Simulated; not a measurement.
**MoNH (singlet): PBE, r2SCAN, PBE0, B3LYP, r2SCAN0, wB97M-V, B2PLYP, RPA-PBE over vertical spin and charge gaps, def2-TZVPP**

Aim: run MoNH (singlet) with these functionals over vertical spin and charge gaps, and hold them against the top wave-function level at the same points.

Method: def2-TZVPP, all electrons in the functionals, frozen cores in the correlation of double hybrids and RPA; program: unnamed code, Gaussian basis.

The runs, in order: PBE, r2SCAN, PBE0, B3LYP, r2SCAN0, wB97M-V, B2PLYP, RPA-PBE, at charge 0, singlet; charge 0, triplet; charge 1, doublet (not every functional at every point).

3 further runs of the same task are left out: 1 for a known fault of the program, 2 set aside as unsound or not needed.

### 1 The system

The geometry is a PBE0/def2-TZVP stationary point (not a proven minimum). No spin-orbit coupling is included. Elements past krypton take def2 core potentials.

3 atoms, charge 0, spin multiplicity 1.

Atoms are counted from 1 here; the program's logs count them from 0.

Bond lengths: Mo1–N2 1.662 Å, N2–H3 1.015 Å. Angles: Mo1–N2–H3 180.0°.

As a file:

```
Mo    0.00000    0.00000    1.44627
N     0.00000    0.00000   -0.21552
H     0.00000    0.00000   -1.23075
```

No dispersion term is added; wB97M-V holds VV10 nonlocal correlation. B3LYP takes the VWN-RPA correlation.

The geometry shown and the zero of energy belong to the point charge 0, singlet. The yardstick, UCCSD(T), and other wave-function levels (R restricted, U unrestricted, valence and pair active spaces) come from earlier runs.

### 2 PBE, charge 0, singlet

The input, in.yaml:

```yaml
crystal:
  periodic: [false, false, false]
  atoms:
    - {symbol: Mo, position_ang: [0.000000, 0.000000, 1.446270]}
    - {symbol: N, position_ang: [0.000000, 0.000000, -0.215519]}
    - {symbol: H, position_ang: [0.000000, 0.000000, -1.230751]}
basis:
  gaussian: {orbitals: def2-TZVPP}
magnetization: {spin_polarized: true, initial_magnetization: 0}
hamiltonian: {xc: {name: PBE}}
output: {orbitals: {seedname: orbitals}}
```

Command:

```bash
> dft run in.yaml --threads 1 --pin off --events-out ev --progress --plain --max-ram 4096MiB --backend cpu
```

What it wrote (excerpt; [...] marks lines left out):

```text
Functional definition: PBE
  name "PBE"
  cite "Perdew, Burke & Ernzerhof, Phys. Rev. Lett. 77, 3865 (1996) doi:10.1103/PhysRevLett.77.3865"
  parent pbe
[...]
513 factors; their error is unknown
[...]
mean field -3358.96894511 eV, -123.4398319419 hartree, gradient 1.1e-5 eV, S^2 1.001284; 8 other end points of the search recorded, 0 dependent functions left out
reference -3358.96898084 eV, -123.4398332549 hartree; 11, 11 occupied and 90, 90 virtual orbitals, 513 factors
Total energy: -3358.96898084 eV, -123.4398332549 hartree
```

Run time: 29 s. Hardware: 1 thread of AMD EPYC 7R13, shared host.

From the report: ⟨S²⟩ of the determinant 1.001 (pure singlet: 0.00). The determinant is far from a pure spin state, so its energy mixes those of several spin states (harmless only where they are near-degenerate, as at dissociation).

### 3 PBE, charge 0, triplet

Edit in.yaml of step 2 so:

```diff
@@ -8,3 +8,3 @@
   gaussian: {orbitals: def2-TZVPP}
-magnetization: {spin_polarized: true, initial_magnetization: 0}
+magnetization: {spin_polarized: true, initial_magnetization: 2}
 hamiltonian: {xc: {name: PBE}}
```

Command:

```bash
> dft run in.yaml --threads 2 --pin off --events-out ev --progress --plain --max-ram 24576MiB --backend cuda --devices 0, --max-vram 18GiB
```

What it wrote (excerpt; [...] marks lines left out):

```text
Functional definition: PBE
  name "PBE"
  cite "Perdew, Burke & Ernzerhof, Phys. Rev. Lett. 77, 3865 (1996) doi:10.1103/PhysRevLett.77.3865"
  parent pbe
[...]
513 factors; their error is unknown
[...]
mean field -3359.23087007 eV, -123.4494575066 hartree, gradient 1.2e-6 eV, S^2 2.066311; 12 other end points of the search recorded, 0 dependent functions left out
reference -3359.23090627 eV, -123.4494588369 hartree; 12, 10 occupied and 89, 91 virtual orbitals, 513 factors
Total energy: -3359.23090627 eV, -123.4494588369 hartree
```

Wall time 12 s (1 × H100 (card shared with other runs) with 2 threads of AMD EPYC 7R13, shared host); peak host memory 0.8 GiB.

From the report: ⟨S²⟩ of the determinant 2.066 (pure triplet: 2.00).

From charge 0, singlet: -25.3 kJ/mol.

### 4 PBE, charge 1, doublet

Edit in.yaml of step 3 so:

```diff
@@ -8,3 +8,4 @@
   gaussian: {orbitals: def2-TZVPP}
-magnetization: {spin_polarized: true, initial_magnetization: 2}
+total_charge: 1
+magnetization: {spin_polarized: true, initial_magnetization: 1}
 hamiltonian: {xc: {name: PBE}}
```

Launched as before.

What it wrote (excerpt; [...] marks lines left out):

```text
Functional definition: PBE
  name "PBE"
  cite "Perdew, Burke & Ernzerhof, Phys. Rev. Lett. 77, 3865 (1996) doi:10.1103/PhysRevLett.77.3865"
  parent pbe
[...]
513 factors; their error is unknown
[...]
mean field -3352.23592152 eV, -123.1923978886 hartree, gradient 2.3e-5 eV, S^2 1.696229; 10 other end points of the search recorded, 0 dependent functions left out
reference -3352.23595956 eV, -123.1923992867 hartree; 11, 10 occupied and 90, 91 virtual orbitals, 513 factors
Total energy: -3352.23595956 eV, -123.1923992867 hartree
```

Run time: 10 s. Hardware: 1 × H100 (card shared with other runs) with 2 threads of AMD EPYC 7R13, shared host; peak host memory 0.8 GiB.

From the report: ⟨S²⟩ of the determinant 1.696 (pure doublet: 0.75). The determinant is far from a pure spin state, so its energy mixes those of several spin states (harmless only where they are near-degenerate, as at dissociation).

From charge 0, singlet: +649.6 kJ/mol.

### 5 r2SCAN, charge 0, singlet

The input, in.yaml:

```yaml
crystal:
  periodic: [false, false, false]
  atoms:
    - {symbol: Mo, position_ang: [0.000000, 0.000000, 1.446270]}
    - {symbol: N, position_ang: [0.000000, 0.000000, -0.215519]}
    - {symbol: H, position_ang: [0.000000, 0.000000, -1.230751]}
basis:
  gaussian: {orbitals: def2-TZVPP}
magnetization: {spin_polarized: true, initial_magnetization: 0}
hamiltonian: {xc: {name: r2SCAN}}
output: {forces: true}
```

Command:

```bash
> dft run in.yaml --threads 1 --pin off --events-out ev --progress --plain --max-ram 4096MiB --backend cpu
```

What it wrote:

```text
Functional definition: r2SCAN
  name "r2SCAN"
  cite "Furness, Kaplan, Ning, Perdew & Sun, J. Phys. Chem. Lett. 11, 8208 (2020) doi:10.1021/acs.jpclett.0c02405"
  cite "Furness, Kaplan, Ning, Perdew & Sun, J. Phys. Chem. Lett. 11, 9248 (2020) doi:10.1021/acs.jpclett.0c03077"
  parent r2scan
  parameter k0 = 0.174
  parameter k1 = 0.065
  parameter a1 = 4.9479
  exchange = r2scan_x(k0 = k0, k1 = k1, a1 = a1)
  correlation = r2scan_c
513 factors; their error is unknown
mean field evaluation 1: about -3346.0444 eV, gradient 5.3e1 eV
mean field evaluation 2: about -3253.9118 eV, gradient 1.3e2 eV
mean field evaluation 4: about -3336.2941 eV, gradient 7.5e1 eV
mean field evaluation 8: about -3359.0231 eV, gradient 2.8e-1 eV
mean field evaluation 16: about -3359.0103 eV, gradient 6.1e-5 eV
mean field evaluation 32: about -3359.9855 eV, gradient 1.2e-5 eV
mean field evaluation 64: about -3359.4895 eV, gradient 1.2e-1 eV
mean field evaluation 96: about -3359.9854 eV, gradient 2.4e-3 eV
mean field evaluation 128: about -3359.9854 eV, gradient 7.1e-5 eV
mean field evaluation 160: about -3359.5320 eV, gradient 6.2e-1 eV
mean field evaluation 192: about -3359.1993 eV, gradient 7.4e-1 eV
mean field evaluation 224: about -3359.6394 eV, gradient 2.7e0 eV
mean field -3359.98554327 eV, -123.4771912351 hartree, gradient 2.5e-6 eV, S^2 1.003173; 20 other end points of the search recorded, 0 dependent functions left out
the calculation of the forces begins
reference -3359.98556693 eV, -123.4771921048 hartree; 11, 11 occupied and 90, 90 virtual orbitals, 513 factors
Total energy: -3359.98556693 eV, -123.4771921048 hartree
Atom 0 at     0.000000     0.000000     1.446270 Å, force    -0.000000    -0.000000     0.450249 eV/Å
Atom 1 at     0.000000     0.000000    -0.215519 Å, force     0.000000     0.000000    -0.409917 eV/Å
Atom 2 at     0.000000     0.000000    -1.230751 Å, force    -0.000000    -0.000000    -0.040332 eV/Å
Dipole moment:     0.000000    -0.000000     0.041760 e Å
```

It took 81 s on 1 thread of AMD EPYC 7R13, shared host; peak memory 0.28 GiB.

From the report: ⟨S²⟩ of the determinant 1.003 (pure singlet: 0.00). The determinant is far from a pure spin state, so its energy mixes those of several spin states (harmless only where they are near-degenerate, as at dissociation).

### 6 r2SCAN, charge 0, triplet

Edit in.yaml of step 5 so:

```diff
@@ -8,3 +8,3 @@
   gaussian: {orbitals: def2-TZVPP}
-magnetization: {spin_polarized: true, initial_magnetization: 0}
+magnetization: {spin_polarized: true, initial_magnetization: 2}
 hamiltonian: {xc: {name: r2SCAN}}
```

Command:

```bash
> dft run in.yaml --threads 2 --pin off --events-out ev --progress --plain --max-ram 24576MiB --backend cuda --devices 0, --max-vram 18GiB
```

What it wrote:

```text
Functional definition: r2SCAN
  name "r2SCAN"
  cite "Furness, Kaplan, Ning, Perdew & Sun, J. Phys. Chem. Lett. 11, 8208 (2020) doi:10.1021/acs.jpclett.0c02405"
  cite "Furness, Kaplan, Ning, Perdew & Sun, J. Phys. Chem. Lett. 11, 9248 (2020) doi:10.1021/acs.jpclett.0c03077"
  parent r2scan
  parameter k0 = 0.174
  parameter k1 = 0.065
  parameter a1 = 4.9479
  exchange = r2scan_x(k0 = k0, k1 = k1, a1 = a1)
  correlation = r2scan_c
513 factors; their error is unknown
mean field evaluation 1: about -3348.5272 eV, gradient 5.3e1 eV
mean field evaluation 2: about -3245.7474 eV, gradient 1.4e2 eV
mean field evaluation 4: about -3354.4603 eV, gradient 3.6e1 eV
mean field evaluation 8: about -3360.1443 eV, gradient 4.5e-1 eV
mean field evaluation 16: about -3360.1432 eV, gradient 3.9e-3 eV
mean field evaluation 32: about -3360.1432 eV, gradient 8.1e-5 eV
mean field evaluation 64: about -3358.6640 eV, gradient 1.3e1 eV
mean field evaluation 96: about -3360.1314 eV, gradient 3.4e-1 eV
mean field evaluation 128: about -3360.0737 eV, gradient 5.8e-1 eV
mean field evaluation 160: about -3359.7569 eV, gradient 2.3e0 eV
mean field -3360.14323813 eV, -123.4829864142 hartree, gradient 1.4e-7 eV, S^2 2.271202; 14 other end points of the search recorded, 0 dependent functions left out
the calculation of the forces begins
reference -3360.14326079 eV, -123.4829872470 hartree; 12, 10 occupied and 89, 91 virtual orbitals, 513 factors
Total energy: -3360.14326079 eV, -123.4829872470 hartree
Atom 0 at     0.000000     0.000000     1.446270 Å, force    -0.000000    -0.000000     1.036305 eV/Å
Atom 1 at     0.000000     0.000000    -0.215519 Å, force     0.000000     0.000000    -0.994834 eV/Å
Atom 2 at     0.000000     0.000000    -1.230751 Å, force    -0.000000    -0.000000    -0.041471 eV/Å
Dipole moment:     0.000000    -0.000000    -0.178434 e Å
```

Run time: 22 s. Hardware: 1 × H100 (card shared with other runs) with 2 threads of AMD EPYC 7R13, shared host; peak host memory 0.83 GiB.

From the report: ⟨S²⟩ of the determinant 2.271 (pure triplet: 2.00).

From charge 0, singlet: -15.2 kJ/mol.

### 7 r2SCAN, charge 1, doublet

Edit in.yaml of step 6 so:

```diff
@@ -8,3 +8,4 @@
   gaussian: {orbitals: def2-TZVPP}
-magnetization: {spin_polarized: true, initial_magnetization: 2}
+total_charge: 1
+magnetization: {spin_polarized: true, initial_magnetization: 1}
 hamiltonian: {xc: {name: r2SCAN}}
```

Same command.

What it wrote:

```text
Functional definition: r2SCAN
  name "r2SCAN"
  cite "Furness, Kaplan, Ning, Perdew & Sun, J. Phys. Chem. Lett. 11, 8208 (2020) doi:10.1021/acs.jpclett.0c02405"
  cite "Furness, Kaplan, Ning, Perdew & Sun, J. Phys. Chem. Lett. 11, 9248 (2020) doi:10.1021/acs.jpclett.0c03077"
  parent r2scan
  parameter k0 = 0.174
  parameter k1 = 0.065
  parameter a1 = 4.9479
  exchange = r2scan_x(k0 = k0, k1 = k1, a1 = a1)
  correlation = r2scan_c
513 factors; their error is unknown
mean field evaluation 1: about -3327.7205 eV, gradient 8.1e1 eV
mean field evaluation 2: about -3133.4365 eV, gradient 1.8e2 eV
mean field evaluation 4: about -3331.7188 eV, gradient 7.4e1 eV
mean field evaluation 8: about -3352.8805 eV, gradient 7.0e0 eV
mean field evaluation 16: about -3353.3285 eV, gradient 1.2e-1 eV
mean field evaluation 32: about -3352.9301 eV, gradient 8.8e0 eV
mean field -3353.32864509 eV, -123.2325547392 hartree, gradient 2.3e-5 eV, S^2 1.733090; 3 other end points of the search recorded, 0 dependent functions left out
the calculation of the forces begins
reference -3353.32865709 eV, -123.2325551804 hartree; 11, 10 occupied and 90, 91 virtual orbitals, 513 factors
Total energy: -3353.32865709 eV, -123.2325551804 hartree
Atom 0 at     0.000000     0.000000     1.446270 Å, force     0.000000    -0.000000     0.084166 eV/Å
Atom 1 at     0.000000     0.000000    -0.215519 Å, force    -0.000000     0.000000     0.300000 eV/Å
Atom 2 at     0.000000     0.000000    -1.230751 Å, force     0.000000    -0.000000    -0.384166 eV/Å
Dipole moment:     0.000000    -0.000000     0.249758 e Å
```

Wall time 11 s (1 × H100 (card shared with other runs) with 2 threads of AMD EPYC 7R13, shared host); peak host memory 0.82 GiB.

From the report: ⟨S²⟩ of the determinant 1.733 (pure doublet: 0.75). The determinant is far from a pure spin state, so its energy mixes those of several spin states (harmless only where they are near-degenerate, as at dissociation).

From charge 0, singlet: +642.3 kJ/mol.

### 8 PBE0, charge 0, singlet

Edit in.yaml of step 7 so:

```diff
@@ -8,5 +8,4 @@
   gaussian: {orbitals: def2-TZVPP}
-total_charge: 1
-magnetization: {spin_polarized: true, initial_magnetization: 1}
-hamiltonian: {xc: {name: r2SCAN}}
-output: {forces: true}
+magnetization: {spin_polarized: true, initial_magnetization: 0}
+hamiltonian: {xc: {name: PBE0}}
+output: {forces: true, orbitals: {seedname: orbitals}}
```

Command:

```bash
> dft run in.yaml --threads 1 --pin off --events-out ev --progress --plain --max-ram 4096MiB --backend cpu
```

What it wrote (excerpt; [...] marks lines left out):

```text
Functional definition: PBE0
  name "PBE0"
  cite "Adamo & Barone, J. Chem. Phys. 110, 6158 (1999) doi:10.1063/1.478522"
  cite "Perdew, Burke & Ernzerhof, Phys. Rev. Lett. 77, 3865 (1996) doi:10.1103/PhysRevLett.77.3865"
  parent pbe
[...]
583 factors; their error is unknown
[...]
mean field -3357.64780270 eV, -123.3912808538 hartree, gradient 5.3e-6 eV, S^2 1.002066; 11 other end points of the search recorded, 0 dependent functions left out
[...]
reference -3357.64782936 eV, -123.3912818336 hartree; 11, 11 occupied and 90, 90 virtual orbitals, 583 factors
Total energy: -3357.64782936 eV, -123.3912818336 hartree
Atom 0 at     0.000000     0.000000     1.446270 Å, force    -0.000000     0.000000    -0.121534 eV/Å
Atom 1 at     0.000000     0.000000    -0.215519 Å, force     0.000000    -0.000000     0.089047 eV/Å
Atom 2 at     0.000000     0.000000    -1.230751 Å, force    -0.000000     0.000000     0.032487 eV/Å
Dipole moment:     0.000000    -0.000000     0.085762 e Å
```

Run time: 23 s. Hardware: 1 thread of AMD EPYC 7R13, shared host.

From the report: ⟨S²⟩ of the determinant 1.002 (pure singlet: 0.00). The determinant is far from a pure spin state, so its energy mixes those of several spin states (harmless only where they are near-degenerate, as at dissociation).

### 9 PBE0, charge 0, triplet

Edit in.yaml of step 8 so:

```diff
@@ -8,3 +8,3 @@
   gaussian: {orbitals: def2-TZVPP}
-magnetization: {spin_polarized: true, initial_magnetization: 0}
+magnetization: {spin_polarized: true, initial_magnetization: 2}
 hamiltonian: {xc: {name: PBE0}}
```

Command:

```bash
> dft run in.yaml --threads 2 --pin off --events-out ev --progress --plain --max-ram 24576MiB --backend cuda --devices 0, --max-vram 18GiB
```

What it wrote (excerpt; [...] marks lines left out):

```text
Functional definition: PBE0
  name "PBE0"
  cite "Adamo & Barone, J. Chem. Phys. 110, 6158 (1999) doi:10.1063/1.478522"
  cite "Perdew, Burke & Ernzerhof, Phys. Rev. Lett. 77, 3865 (1996) doi:10.1103/PhysRevLett.77.3865"
  parent pbe
[...]
583 factors; their error is unknown
[...]
mean field -3357.94931066 eV, -123.4023610670 hartree, gradient 1.1e-5 eV, S^2 2.152935; 2 other end points of the search recorded, 0 dependent functions left out
[...]
reference -3357.94933778 eV, -123.4023620636 hartree; 12, 10 occupied and 89, 91 virtual orbitals, 583 factors
Total energy: -3357.94933778 eV, -123.4023620636 hartree
Atom 0 at     0.000000     0.000000     1.446270 Å, force    -0.000000     0.000000     0.292005 eV/Å
Atom 1 at     0.000000     0.000000    -0.215519 Å, force     0.000000    -0.000000    -0.328268 eV/Å
Atom 2 at     0.000000     0.000000    -1.230751 Å, force    -0.000000     0.000000     0.036263 eV/Å
Dipole moment:     0.000000    -0.000000    -0.044678 e Å
```

Wall time 8.5 s (1 × H100 (card shared with other runs) with 2 threads of AMD EPYC 7R13, shared host); peak host memory 0.8 GiB.

From the report: ⟨S²⟩ of the determinant 2.153 (pure triplet: 2.00).

From charge 0, singlet: -29.1 kJ/mol.

### 10 PBE0, charge 1, doublet

Edit in.yaml of step 9 so:

```diff
@@ -8,3 +8,4 @@
   gaussian: {orbitals: def2-TZVPP}
-magnetization: {spin_polarized: true, initial_magnetization: 2}
+total_charge: 1
+magnetization: {spin_polarized: true, initial_magnetization: 1}
 hamiltonian: {xc: {name: PBE0}}
```

Same command.

What it wrote (excerpt; [...] marks lines left out):

```text
Functional definition: PBE0
  name "PBE0"
  cite "Adamo & Barone, J. Chem. Phys. 110, 6158 (1999) doi:10.1063/1.478522"
  cite "Perdew, Burke & Ernzerhof, Phys. Rev. Lett. 77, 3865 (1996) doi:10.1103/PhysRevLett.77.3865"
  parent pbe
[...]
583 factors; their error is unknown
[...]
mean field -3351.02754469 eV, -123.1479908594 hartree, gradient 1.4e-5 eV, S^2 1.679713; 4 other end points of the search recorded, 0 dependent functions left out
[...]
reference -3351.02757132 eV, -123.1479918379 hartree; 11, 10 occupied and 90, 91 virtual orbitals, 583 factors
Total energy: -3351.02757132 eV, -123.1479918379 hartree
Atom 0 at     0.000000     0.000000     1.446270 Å, force    -0.000000     0.000000    -0.383991 eV/Å
Atom 1 at     0.000000     0.000000    -0.215519 Å, force     0.000000    -0.000000     0.693962 eV/Å
Atom 2 at     0.000000     0.000000    -1.230751 Å, force    -0.000000     0.000000    -0.309971 eV/Å
Dipole moment:     0.000000    -0.000000     0.299053 e Å
```

Wall time 10 s (1 × H100 (card shared with other runs) with 2 threads of AMD EPYC 7R13, shared host); peak host memory 0.8 GiB.

From the report: ⟨S²⟩ of the determinant 1.680 (pure doublet: 0.75). The determinant is far from a pure spin state, so its energy mixes those of several spin states (harmless only where they are near-degenerate, as at dissociation).

From charge 0, singlet: +638.8 kJ/mol.

### 11 B3LYP, charge 0, singlet

The input, in.yaml:

```yaml
crystal:
  periodic: [false, false, false]
  atoms:
    - {symbol: Mo, position_ang: [0.000000, 0.000000, 1.446270]}
    - {symbol: N, position_ang: [0.000000, 0.000000, -0.215519]}
    - {symbol: H, position_ang: [0.000000, 0.000000, -1.230751]}
basis:
  gaussian: {orbitals: def2-TZVPP}
magnetization: {spin_polarized: true, initial_magnetization: 0}
hamiltonian: {xc: {name: B3LYP}}
```

Command:

```bash
> dft run in.yaml --threads 1 --pin off --events-out ev --progress --plain --max-ram 4096MiB --backend cpu
```

What it wrote (excerpt; [...] marks lines left out):

```text
Functional definition: B3LYP
  name "B3LYP"
  cite "Stephens, Devlin, Chabalowski & Frisch, J. Phys. Chem. 98, 11623 (1994) doi:10.1021/j100096a001"
  cite "Becke, Phys. Rev. A 38, 3098 (1988) doi:10.1103/PhysRevA.38.3098"
  cite "Lee, Yang & Parr, Phys. Rev. B 37, 785 (1988) doi:10.1103/PhysRevB.37.785"
  cite "Vosko, Wilk & Nusair, Can. J. Phys. 58, 1200 (1980) doi:10.1139/p80-159"
[...]
576 factors; their error is unknown
[...]
mean field -3360.59057354 eV, -123.4994256877 hartree, gradient 1.4e-5 eV, S^2 1.001628; 7 other end points of the search recorded, 0 dependent functions left out
reference -3360.59075986 eV, -123.4994325346 hartree; 11, 11 occupied and 90, 90 virtual orbitals, 576 factors
Total energy: -3360.59075986 eV, -123.4994325346 hartree
```

Run time: 15 s. Hardware: 1 thread of AMD EPYC 7R13, shared host.

From the report: ⟨S²⟩ of the determinant 1.002 (pure singlet: 0.00). The determinant is far from a pure spin state, so its energy mixes those of several spin states (harmless only where they are near-degenerate, as at dissociation).

### 12 B3LYP, charge 0, triplet

Edit in.yaml of step 11 so:

```diff
@@ -8,3 +8,3 @@
   gaussian: {orbitals: def2-TZVPP}
-magnetization: {spin_polarized: true, initial_magnetization: 0}
+magnetization: {spin_polarized: true, initial_magnetization: 2}
 hamiltonian: {xc: {name: B3LYP}}
```

Command:

```bash
> dft run in.yaml --threads 2 --pin off --events-out ev --progress --plain --max-ram 24576MiB --backend cuda --devices 0, --max-vram 18GiB
```

What it wrote (excerpt; [...] marks lines left out):

```text
Functional definition: B3LYP
  name "B3LYP"
  cite "Stephens, Devlin, Chabalowski & Frisch, J. Phys. Chem. 98, 11623 (1994) doi:10.1021/j100096a001"
  cite "Becke, Phys. Rev. A 38, 3098 (1988) doi:10.1103/PhysRevA.38.3098"
  cite "Lee, Yang & Parr, Phys. Rev. B 37, 785 (1988) doi:10.1103/PhysRevB.37.785"
  cite "Vosko, Wilk & Nusair, Can. J. Phys. 58, 1200 (1980) doi:10.1139/p80-159"
[...]
576 factors; their error is unknown
[...]
mean field -3360.84870622 eV, -123.5089118886 hartree, gradient 3.0e-5 eV, S^2 2.090476; 4 other end points of the search recorded, 0 dependent functions left out
reference -3360.84889202 eV, -123.5089187164 hartree; 12, 10 occupied and 89, 91 virtual orbitals, 576 factors
Total energy: -3360.84889202 eV, -123.5089187164 hartree
```

It took 5.5 s on 1 × H100 (card shared with other runs) with 2 threads of AMD EPYC 7R13, shared host; peak host memory 0.79 GiB.

From the report: ⟨S²⟩ of the determinant 2.090 (pure triplet: 2.00).

From charge 0, singlet: -24.9 kJ/mol.

(Continued in part 2 of 3.)
